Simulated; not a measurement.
# FeGe: one candidate structure, part 2 of 2

Aim: relax FeGe from this start, structure listed in a database for this formula (C2/m, No. 12), and see where it ends.

DFT PBE, scalar-relativistic, plane waves, PAW. Earlier steps stand in the parts before.

### Step 3. The relaxation

input.yaml reads:

```yaml
crystal:
  lattice:
    - [5.8235100157, -1.9831577966, 0.0]
    - [5.8235100157, 1.9831577966, 0.0]
    - [-1.1951642388, 0.0, 4.746852323]
  atoms:
    - { symbol: Fe, position: [0.0, 0.0, 0.0], spin: 1.61 }
    - { symbol: Fe, position: [0.0, 0.0, 0.5], spin: 1.14 }
    - { symbol: Fe, position: [0.794095, 0.794095, 0.6356799], spin: 1.97 }
    - { symbol: Fe, position: [0.205905, 0.205905, 0.3643201], spin: 1.97 }
    - { symbol: Ge, position: [0.18771449, 0.18771449, 0.84894649] }
    - { symbol: Ge, position: [0.81228551, 0.81228551, 0.15105351] }
    - { symbol: Ge, position: [0.4312626, 0.4312626, 0.70739062] }
    - { symbol: Ge, position: [0.5687374, 0.5687374, 0.29260938] }
basis:
  ecutwfc: 420
kpoints:
  mp_grid: { grid: [10, 10, 8] }
hamiltonian:
  xc: pbe
scf:
  occupations: { method: gaussian, width: 0.1 }
output:
  forces: true
  stress: true
  eigenvalues: true
  populations: true
magnetization:
  spin_polarized: true
relax:
  adjacent_minimum: "off"
  f_tol: 0.01
  max_steps: 80
  cell: { stress_tol: 0.05 }
```

Run with:

```sh
$ dft run input.yaml --threads 4 --pin off --max-ram 10240MiB --backend cpu --events-out ev --progress --plain --runs-dir out
```

Output:

```text
Warning: RAYON_NUM_THREADS=4 ignored (pool sized by the plan → 4); use --threads N
Engine: dft, x86_64-unknown-linux-gnu
Pseudopotentials: kind: paw
Pseudopotential: Fe, paw, valence charge 16, recommended cutoff 420 eV (normal), Fe.paw
Pseudopotential: Ge, paw, valence charge 14, recommended cutoff 420 eV (normal), Ge.paw
Functional definition: PBE
  parameter kappa = 0.804
  parameter beta = 0.06672455060314922
  exchange = pbe_x(kappa = kappa, mu = beta*pi^2/3)
  correlation = pbe_c(beta = beta)
Crystal: 8 atoms, lattice volume = 109.642 Å³
Basis set: ecut = 420 eV, 2169 PW (Γ), exchange–correlation on 90×90×72 points (8 copies of the dense FFT grid, shifted against one another)
Bands: 77, of which v1, the nominal top of the filled ones, is band 60 counted from 1 (59 counted from 0)
Symmetry: 4 space group operations
Space group: C2/m (ITA 12), of the structure as read, at distance tolerance 4.8e-5 Å
Magnetic group: BNS 12.58 (UNI 65), of the structure as read, at distance tolerance 4.8e-5 Å
k-points: 227 of 800
Non-local potential: Fe, projectors of the file, l = 0: 3, l = 1: 2, l = 2: 3, l = 3: 1
Non-local potential: Ge, projectors of the file, l = 0: 2, l = 1: 2, l = 2: 3, l = 3: 1
PAW form: soft (Blöchl's): semilocal exchange-correlation on the pseudo side does not see the compensation charge
PAW one-centre angular grid: Fe, 590 points (default); XC on 64 Gauss nodes
PAW one-centre angular grid: Ge, 590 points (default); XC on 64 Gauss nodes
Initial density: superposition of atomic densities (chi_scale 0.1, normalization cell)
Starting moments: Σ|m| = 6.69 μB on 4 of 8 sites
Initial wavefunctions: pseudopotential atomic-orbital guess
Functional: x = pbe(κ = 0.804, μ = 0.2195149727645171), c = pbe(β = 0.06672455060314922)
iter 1 solved again at ethr=3.00e-3 eV; its pass at ethr=3.10e-3 eV (dr2=3.61e0 eV) is discarded
SCF iter   1: F=—  HF=-35099.098453 eV  |F-HF|=—  |Δ(HF+E_count)|=         —  Δρ=4.09e-2 (↑2.74e-2 ↓4.09e-2)  dr2=3.65e0  dr2_m=2.27e-1  M=6.083 μB ∫|m|=6.773 μB  β_m=0.30  ethr=3.00e-3  ⟨swp⟩=1.9  Hψ=149286  notcnv=0
Mixer restart at iter 1: flushing history
preconditioner: auto → Kerker (q_TF=auto, 2.770 Å⁻¹)  [metal: Δε(μ)=0.002 eV  Ē_g=16.643 eV  σ=0.100 eV  W_gap=0.01  n_scr=36 (ndim 8)  ℏωp=33.3 eV  f_vac=0.000  D(μ)=6.37/eV (n_scr^D=64)]
spin=Collinear: Kerker preconditioning applied to the charge; magnetization (m = ρ↑ − ρ↓) channel mixes plain (no charge-response kernel on spin).
SCF iter   2: F=—  HF=-35099.284978 eV  |F-HF|=—  |Δ(HF+E_count)|=   1.87e-1  Δρ=2.29e-2 (↑1.97e-2 ↓2.29e-2)  dr2=2.69e0  dr2_m=1.45e-1  M=6.059 μB ∫|m|=6.825 μB  β_m=0.45  ethr=3.00e-3  ⟨swp⟩=2.0  Hψ=42316  notcnv=0
SCF iter   3: F=—  HF=-35101.359017 eV  |F-HF|=—  |Δ(HF+E_count)|=    2.07e0  Δρ=1.67e-2 (↑1.67e-2 ↓1.64e-2)  dr2=2.47e0  dr2_m=4.75e-2  M=5.959 μB ∫|m|=6.799 μB  β_m=0.72  ethr=2.24e-3  ⟨swp⟩=2.0  Hψ=43654  notcnv=0  defer=1426
SCF iter   4: F=—  HF=-35102.747467 eV  |F-HF|=—  |Δ(HF+E_count)|=    1.39e0  Δρ=9.97e-3 (↑7.38e-3 ↓9.97e-3)  dr2=7.55e-1  dr2_m=3.18e-3  M=5.699 μB ∫|m|=6.644 μB  β_m=0.81  ethr=2.06e-3  ⟨swp⟩=2.3  Hψ=51316  notcnv=0  defer=3715
SCF iter   5: F=—  HF=-35102.485450 eV  |F-HF|=—  |Δ(HF+E_count)|=   2.62e-1  Δρ=1.39e-2 (↑1.39e-2 ↓1.16e-2)  dr2=6.18e-1  dr2_m=2.25e-3  M=5.612 μB ∫|m|=6.505 μB  β_m=0.82  ethr=6.29e-4  ⟨swp⟩=2.3  Hψ=53381  notcnv=0  defer=3625
SCF iter   6: F=—  HF=-35102.643696 eV  |F-HF|=—  |Δ(HF+E_count)|=   1.58e-1  Δρ=1.21e-2 (↑1.21e-2 ↓1.05e-2)  dr2=4.91e-1  dr2_m=1.15e-3  M=5.639 μB ∫|m|=6.521 μB  β_m=0.91  ethr=5.15e-4  ⟨swp⟩=2.0  Hψ=41536  notcnv=0  defer=3628
SCF iter   7: F=—  HF=-35102.625809 eV  |F-HF|=—  |Δ(HF+E_count)|=         —  Δρ=3.51e-3 (↑3.51e-3 ↓3.42e-3)  dr2=4.72e-2  dr2_m=2.01e-4  M=5.685 μB ∫|m|=6.580 μB  β_m=0.91  ethr=4.09e-4  ⟨swp⟩=2.0  Hψ=46756  notcnv=0  defer=3636
Mixer restart at iter 7: flushing history
SCF iter   8: F=—  HF=-35102.635161 eV  |F-HF|=—  |Δ(HF+E_count)|=         —  Δρ=5.99e-3 (↑5.99e-3 ↓3.84e-3)  dr2=6.30e-2  dr2_m=1.76e-3  M=5.727 μB ∫|m|=6.633 μB  β_m=0.91  ethr=3.94e-5  ⟨swp⟩=2.0  Hψ=68977  notcnv=0  defer=3664
Mixer restart at iter 8: flushing history
SCF iter   9: F=—  HF=-35102.655261 eV  |F-HF|=—  |Δ(HF+E_count)|=   2.01e-2  Δρ=8.94e-3 (↑8.94e-3 ↓5.86e-3)  dr2=1.65e-1  dr2_m=2.93e-3  M=5.672 μB ∫|m|=6.564 μB  β_m=0.64  ethr=3.94e-5  ⟨swp⟩=2.5  Hψ=67703  notcnv=0  defer=3661  recentre
SCF iter  10: F=—  HF=-35102.621017 eV  |F-HF|=—  |Δ(HF+E_count)|=   3.42e-2  Δρ=1.55e-3 (↑1.55e-3 ↓1.10e-3)  dr2=4.90e-3  dr2_m=1.06e-4  M=5.710 μB ∫|m|=6.613 μB  β_m=0.63  ethr=3.94e-5  ⟨swp⟩=2.0  Hψ=69283  notcnv=0  defer=3645
SCF iter  11: F=—  HF=-35102.620436 eV  |F-HF|=—  |Δ(HF+E_count)|=   5.81e-4  Δρ=4.37e-4 (↑4.37e-4 ↓2.78e-4)  dr2=3.89e-4  dr2_m=1.47e-5  M=5.707 μB ∫|m|=6.610 μB  β_m=0.71  ethr=4.08e-6  ⟨swp⟩=2.0  Hψ=60909  notcnv=0  defer=3601
SCF iter  12: F=—  HF=-35102.620493 eV  |F-HF|=—  |Δ(HF+E_count)|=   5.67e-5  Δρ=1.58e-4 (↑1.27e-4 ↓1.58e-4)  dr2=1.05e-4  dr2_m=1.48e-6  M=5.705 μB ∫|m|=6.607 μB  β_m=0.67  ethr=3.24e-7  ⟨swp⟩=2.1  Hψ=57049  notcnv=0  defer=3591
SCF iter  13: F=—  HF=-35102.620485 eV  |F-HF|=—  |Δ(HF+E_count)|=   7.51e-6  Δρ=7.21e-5 (↑6.61e-5 ↓7.21e-5)  dr2=2.93e-5  dr2_m=1.12e-6  M=5.704 μB ∫|m|=6.607 μB  β_m=0.77  ethr=8.77e-8  ⟨swp⟩=2.0  Hψ=54935  notcnv=0  defer=3590
SCF iter  14: F=—  HF=-35102.620487 eV  |F-HF|=—  |Δ(HF+E_count)|=   2.21e-6  Δρ=8.83e-5 (↑8.83e-5 ↓7.80e-5)  dr2=2.48e-5  dr2_m=9.35e-8  M=5.704 μB ∫|m|=6.607 μB  β_m=0.68  ethr=2.44e-8  ⟨swp⟩=2.0  Hψ=61240  notcnv=0  defer=3590
SCF iter  15: F=—  HF=-35102.620487 eV  |F-HF|=—  |Δ(HF+E_count)|=   6.31e-7  Δρ=4.53e-5 (↑4.18e-5 ↓4.53e-5)  dr2=6.48e-6  dr2_m=9.37e-8  M=5.704 μB ∫|m|=6.607 μB  β_m=0.70  ethr=2.07e-8  ⟨swp⟩=2.0  Hψ=59299  notcnv=0  defer=3590
SCF iter  16: F=—  HF=-35102.620487 eV  |F-HF|=—  |Δ(HF+E_count)|=   4.69e-7  Δρ=7.88e-6 (↑7.27e-6 ↓7.88e-6)  dr2=3.08e-7  dr2_m=1.29e-8  M=5.705 μB ∫|m|=6.607 μB  β_m=0.76  ethr=5.40e-9  ⟨swp⟩=2.0  Hψ=51812  notcnv=0  defer=3591
SCF iter  17: F=—  HF=-35102.620487 eV  |F-HF|=—  |Δ(HF+E_count)|=   7.04e-8  Δρ=3.87e-6 (↑3.18e-6 ↓3.87e-6)  dr2=1.52e-8  dr2_m=8.36e-9  M=5.705 μB ∫|m|=6.608 μB  β_m=0.88  ethr=2.56e-10  ⟨swp⟩=2.0  Hψ=45541  notcnv=0  defer=3591
SCF iter  18: F=—  HF=-35102.620487 eV  |F-HF|=—  |Δ(HF+E_count)|=   2.01e-8  Δρ=6.48e-6 (↑2.68e-6 ↓6.48e-6)  dr2=1.22e-7  dr2_m=4.15e-9  M=5.705 μB ∫|m|=6.608 μB  β_m=0.94  ethr=1.26e-11  ⟨swp⟩=2.3  Hψ=61170  notcnv=0  defer=3591
SCF iter  19: F=-35102.620487 eV  HF=-35102.620487 eV  |F-HF|=8.24e-8  |Δ(HF+E_count)|=  1.09e-10  Δρ=5.12e-6 (↑3.25e-6 ↓5.12e-6)  dr2=8.55e-8  dr2_m=1.19e-9  M=5.705 μB ∫|m|=6.608 μB  ethr=1.26e-11  ⟨swp⟩=7.8  Hψ=136603  notcnv=0
SCF 1 converged in 19 iterations: F = -35102.620487 eV  dr2 = 8.55e-8
relax step   1: F+E_penalty+E_count = -35102.62048733 eV  Δ(F+E_penalty+E_count) = +0.000e0 eV  max|allowed force component| = 2.538e-1 eV/Å  Δτ_max = 0.0000 Å  P = +0.588 GPa  Ω = 109.642 Å³  (19 SCF iters, dr2 threshold 1.00e-7 eV, accepted)
[... 20 lines left out ...]
relax step   2: F+E_penalty+E_count = -35102.66219527 eV  Δ(F+E_penalty+E_count) = -4.171e-2 eV  max|allowed force component| = 8.178e-2 eV/Å  Δτ_max = 0.0355 Å  P = -0.154 GPa  Ω = 110.572 Å³  energy of the carried Pulay correction = -3.771e-4 eV  (11 SCF iters, dr2 threshold 8.00e-7 eV, accepted)
[... 15 lines left out ...]
relax step   3: F+E_penalty+E_count = -35102.66511460 eV  Δ(F+E_penalty+E_count) = -2.919e-3 eV  max|allowed force component| = 2.026e-2 eV/Å  Δτ_max = 0.0104 Å  P = -0.061 GPa  Ω = 110.546 Å³  energy of the carried Pulay correction = -3.665e-4 eV  (10 SCF iters, dr2 threshold 8.00e-7 eV, accepted)
[... 16 lines left out ...]
relax step   4: F+E_penalty+E_count = -35102.66535839 eV  Δ(F+E_penalty+E_count) = -2.438e-4 eV  max|allowed force component| = 3.661e-3 eV/Å  Δτ_max = 0.0043 Å  P = -0.028 GPa  Ω = 110.473 Å³  energy of the carried Pulay correction = -3.371e-4 eV  (10 SCF iters, dr2 threshold 5.91e-8 eV, accepted)
[... 18 lines left out ...]
relax step   5: F+E_penalty+E_count = -35102.66584456 eV  Δ(F+E_penalty+E_count) = -4.862e-4 eV  max|allowed force component| = 3.645e-3 eV/Å  Δτ_max = 0.0000 Å  P = -0.020 GPa  Ω = 110.473 Å³  stress off target by 3.60e-2 GPa  SCF on the basis re-selected at this cell (its energy is not comparable with the rows above)  (13 SCF iters)
basis re-selected at this cell: Δ(F+E_penalty+E_count) = -4.862e-4 eV, ΔP = +0.008 GPa vs the last step (what re-selecting the basis moved, of the pressure what is left beyond the Pulay correction that the steps carried, after the strain that the cell walked since its last selection, with what the two solves' SCF thresholds leave and, on support functions, any second-order correction that the steps lacked; it is no measure of the basis error at this ecutwfc). This SCF's stress stands 3.60e-2 GPa from its target on what of the cell is left free (relax.cell.stress_tol is 5.00e-2 GPa) and its largest allowed force component is 3.64e-3 eV/Å (relax.f_tol is 1.00e-2 eV/Å): within both
SCF converged after 13 iterations
Magnetization: 5.7078 μB (62.8539 up, 57.1461 down)
Absolute magnetization: 6.6444 μB (∫|ρ↑−ρ↓|, with the PAW one-centre terms)
Spin contamination: 0.1947 ħ² per cell (⟨S²⟩ above its minimum at these occupations)
Per-site moments (μB) at R_I (Å): [(1.5078871031366385, 1.007737907719225), (0.9457361428166428, 0.9959039441405542), (1.7919533717701996, 1.0038902246297958), (1.7919533717701983, 1.003890224629796), (-0.05255323249075168, 0.9959039441405543), (-0.05255323249075176, 0.9959039441405542), (-0.0475646790151826, 1.0003765649773957), (-0.0475646790151827, 1.0003765649773955)]
Free energy (F): -35102.665845 eV
Harris-Foulkes:  -35102.665845 eV  (|F-HF|=5.82e-11)
Internal energy: -35102.642577 eV  (E = F + TS)
E sigma→0 (E₀):  -35102.654211 eV
Entropy (-TS):   -0.023268 eV (-2.908 meV/atom)
Fermi energy:    15.505950 eV
--- Per-component energies (eV) ---
  E_band       = -1267.399486
  E_kinetic    = 1864.434497
  E_local      = -17823.240392  (includes V_loc(G=0)·N_el)
  E_nonlocal   = 2547.033873
  E_hartree    = 7733.654090
  E_xc         = -778.549628
  E_vxc        = -872.422905  (∫ρ·V_xc dr)
  E_paw        = -13546.625624  (= ΣΔE_a)
  E_vpaw       = -2450.517521  (= ΣTr[D̂ρ^β])
  E_aug_tail   = 0.005087  (compensation charges beyond the density's cutoff)
  E_ewald      = -15099.354480
  E_smearing   = -0.023268  (= −TS)
  E_closure    = -0.000000  (closes the sum)
  Σ components = -35102.665845   (vs F -35102.665845, Δ=0.00e0)
--- Forces (eV/Å), atoms counted from 1 ---
  atom   1  Fe     0.00000000     0.00000000     0.00000000
  atom   2  Fe     0.00000000     0.00000000     0.00000000
  atom   3  Fe     0.00204093    -0.00000000    -0.00364487
  atom   4  Fe    -0.00204093     0.00000000     0.00364487
  atom   5  Ge    -0.00079165    -0.00000000    -0.00308038
  atom   6  Ge     0.00079165     0.00000000     0.00308038
  atom   7  Ge    -0.00108884     0.00000000     0.00016634
  atom   8  Ge     0.00108884    -0.00000000    -0.00016634
  max |Σ_I F_I| component: 0.00e0 eV/Å
--- Stress (GPa, compression-positive) ---
        0.001702      -0.000000       0.004731
       -0.000000      -0.024926       0.000000
        0.004731       0.000000      -0.035368
  P = ⅓ Tr σ = -0.0195 GPa (-0.195 kbar)
--- Band table (eV; the first three rows and the last of 454) ---
  k-point 0 ↑: bands = ["-72.5033", "-72.4719", "-72.2835", "-71.7291", "-38.6651", "-38.6211", "-38.6207", "-38.5383", "-38.5330", "-38.5108", "-38.5078", "-38.3068", "-38.2111", "-38.0324", "-37.7045", "-37.6999", "-9.2426", "-9.2170", "-9.1773", "-9.1620", "-9.1619", "-9.1395", "-9.1253", "-9.1240", "-9.1212", "-9.1135", "-9.0972", "-9.0963", "-9.0914", "-9.0827", "-9.0753", "-9.0661", "-9.0624", "-9.0620", "-9.0527", "-9.0241", "2.8060", "6.0688", "7.0035", "7.9399", "10.0440", "10.3503", "11.1366", "11.5261", "11.7013", "11.7437", "12.1181", "12.1977", "12.4194", "12.6022", "12.6682", "12.7129", "13.4230", "13.4247", "13.5209", "13.8389", "14.1180", "14.1685", "14.5155", "14.5857", "15.0027", "15.6965", "15.7099", "15.7769", "16.6040", "16.6337", "17.8254", "19.4053", "19.5675", "20.1166", "20.2759", "20.3282", "20.9659", "21.8248", "22.4225", "22.4238", "22.8279"]
[... 3 lines left out ...]
--- Relaxed structure (4 steps of the walk, 4 accepted, 1 SCFs on fresh bases) ---
  F+E_penalty+E_count = -35102.66584456 eV   max|allowed force component| = 3.645e-3 eV/Å   (the final SCF, on the basis selected at the relaxed cell)
  cell:  # Å, volume = 110.4734 Å³
    - [5.943834709005793, -1.9606298619799272, 0.020885483477753465]
    - [5.943834709005793, 1.9606298619799272, 0.020885483477753465]
    - [-1.2028344350561901, 2.4915481650989338e-18, 4.735631387612084]
  atoms:
    - { symbol: Fe, position: [-8.151862117453834e-20, -8.151862117453837e-20, -9.136177818148691e-20] }
    - { symbol: Fe, position: [-6.938893903907228e-18, -6.938893903907228e-18, 0.5] }
    - { symbol: Fe, position: [0.795079561294475, 0.795079561294475, 0.6391412719253439] }
    - { symbol: Fe, position: [0.2049204387055252, 0.2049204387055252, 0.3608587280746563] }
    - { symbol: Ge, position: [0.18405646637262568, 0.18405646637262568, 0.8441856995184019] }
    - { symbol: Ge, position: [0.8159435336273744, 0.8159435336273744, 0.15581430048159822] }
    - { symbol: Ge, position: [0.43006128319711434, 0.43006128319711434, 0.6997095088950945] }
    - { symbol: Ge, position: [0.5699387168028857, 0.5699387168028857, 0.30029049110490547] }
--- Löwdin populations: 8 sites ---
  site symbol       q [e]    m [muB]
     0     Fe     15.5998     1.5421
     1     Fe     15.6841     0.9800
     2     Fe     15.5585     1.8305
     3     Fe     15.5585     1.8305
     4     Ge     14.2263    -0.1131
     5     Ge     14.2263    -0.1131
     6     Ge     14.2575    -0.1020
     7     Ge     14.2575    -0.1020
  spilling = 0.005263 (of n_electrons = 120.000000)
```

It took 12 min on 4 threads of Intel Xeon Platinum 8259CL at 2.50GHz (Skylake/Cascade Lake), shared host; peak memory 2.8 GiB.

Relaxation path:

```csv
step,E - E(step 1) (eV/cell),largest force component (eV/Å),pressure (GPa),volume (Å³)
1,0.0000,0.2538,0.59,109.64
2,-0.0417,0.0818,-0.15,110.57
3,-0.0446,0.0203,-0.06,110.55
4,-0.0449,0.0037,-0.03,110.47
5,-0.0454,0.0036,-0.02,110.47
```

Step 1 is the start. Step 5 repeats the geometry before it on a plane-wave basis chosen anew for that cell, so its energy need not be comparable with the rows above.

Lengths and angles in the start's conventional setting:

|  | before | after | change |
| --- | --- | --- | --- |
| a (Å) | 11.647 | 11.888 | +2.1 % |
| b (Å) | 3.966 | 3.921 | -1.1 % |
| c (Å) | 4.895 | 4.886 | -0.2 % |
| β (°) | 104.13 | 104.05 | -0.1 % |
| volume (Å³/atom) | 13.71 | 13.81 | +0.8 % |
| shortest distance (Å) | 2.424 | 2.414 | -0.4 % |
| space group (0.01 Å) | C2/m | C2/m | same |

Forces and stress were held to the start's 4 operations: a distortion of lower symmetry was not tested.

Per atom:

| atom | moment in the atom's sphere (μB) | Löwdin electrons |
| --- | --- | --- |
| Fe1 | 1.51 | 15.60 |
| Fe2 | 0.95 | 15.68 |
| Fe3 | 1.79 | 15.56 |
| Fe4 | 1.79 | 15.56 |
| Ge5 | -0.05 | 14.23 |
| Ge6 | -0.05 | 14.23 |
| Ge7 | -0.05 | 14.26 |
| Ge8 | -0.05 | 14.26 |

The Löwdin counts miss 0.63 of the 120 electrons, which the atomic orbitals do not span, so they are no charges.

### Step 4. The same system, input altered

input.yaml reads:

```yaml
crystal:
  lattice:
    - [5.943834709, -1.960629862, 0.0208854835]
    - [5.943834709, 1.960629862, 0.0208854835]
    - [-1.2028344351, 0.0, 4.7356313876]
  atoms:
    - { symbol: Fe, position: [0.0, 0.0, 0.0], spin: 1.61 }
    - { symbol: Fe, position: [0.0, 0.0, 0.5], spin: 1.14 }
    - { symbol: Fe, position: [0.7950795613, 0.7950795613, 0.6391412719], spin: 1.97 }
    - { symbol: Fe, position: [0.2049204387, 0.2049204387, 0.3608587281], spin: 1.97 }
    - { symbol: Ge, position: [0.1840564664, 0.1840564664, 0.8441856995] }
    - { symbol: Ge, position: [0.8159435336, 0.8159435336, 0.1558143005] }
    - { symbol: Ge, position: [0.4300612832, 0.4300612832, 0.6997095089] }
    - { symbol: Ge, position: [0.5699387168, 0.5699387168, 0.3002904911] }
basis:
  ecutwfc: 420
kpoints:
  mp_grid: { grid: [10, 10, 8] }
hamiltonian:
  xc: pbe
scf:
  occupations: { method: gaussian, width: 0.1 }
  convergence: { dr2_threshold: -1.0e-06 }
  max_iter: 50
output:
  forces: true
  eigenvalues: true
  stress: true
magnetization:
  spin_polarized: true
```

Run with:

```sh
$ dft run input.yaml --threads 4 --pin off --max-ram 10240MiB --backend cpu --events-out ev --progress --plain --runs-dir out
```

Output:

```text
Error: invalid value for `scf.convergence.dr2_threshold`: must be finite and > 0; got -0.000001 eV
```

Run time: 0.03 s. Hardware: 4 threads of Intel Xeon Platinum 8259CL at 2.50GHz (Skylake/Cascade Lake), shared host; peak memory 0.041 GiB.

### Step 5. Why it ended so

The program refused the input before any cycle. Its message: «invalid value for `scf.convergence.dr2_threshold`: must be finite and > 0; got -0.000001 eV»

In the input, scf.convergence.dr2_threshold is -1.0e-06. The program checks this value's range before starting, and it fails the check.

What to do: delete scf.convergence.dr2_threshold (the default then holds).

### Step 6. Results

This closing draws on all 2 parts. Changes of volume or cell count from the first structure of part 1.

Formation energies count from the elements, computed with the same settings in runs not shown here.

| quantity | value |
| --- | --- |
| cell (conventional) | a = 11.888 Å, b = 3.921 Å, c = 4.886 Å, α = 90.00°, β = 104.05°, γ = 90.00° |
| space group | C2/m (No. 12) |
| volume | 13.81 Å³/atom |
| gap on the mesh | none (metal) |
| formation energy from the elements | -0.099 eV/atom |
| largest moment | 1.79 μB |

The space group stayed C2/m, and from the first guess the volume went from 13.71 to 13.81 Å³/atom. With -0.10 eV/atom it lies under the elements, which doesn't yet make it stable against other compounds of them.
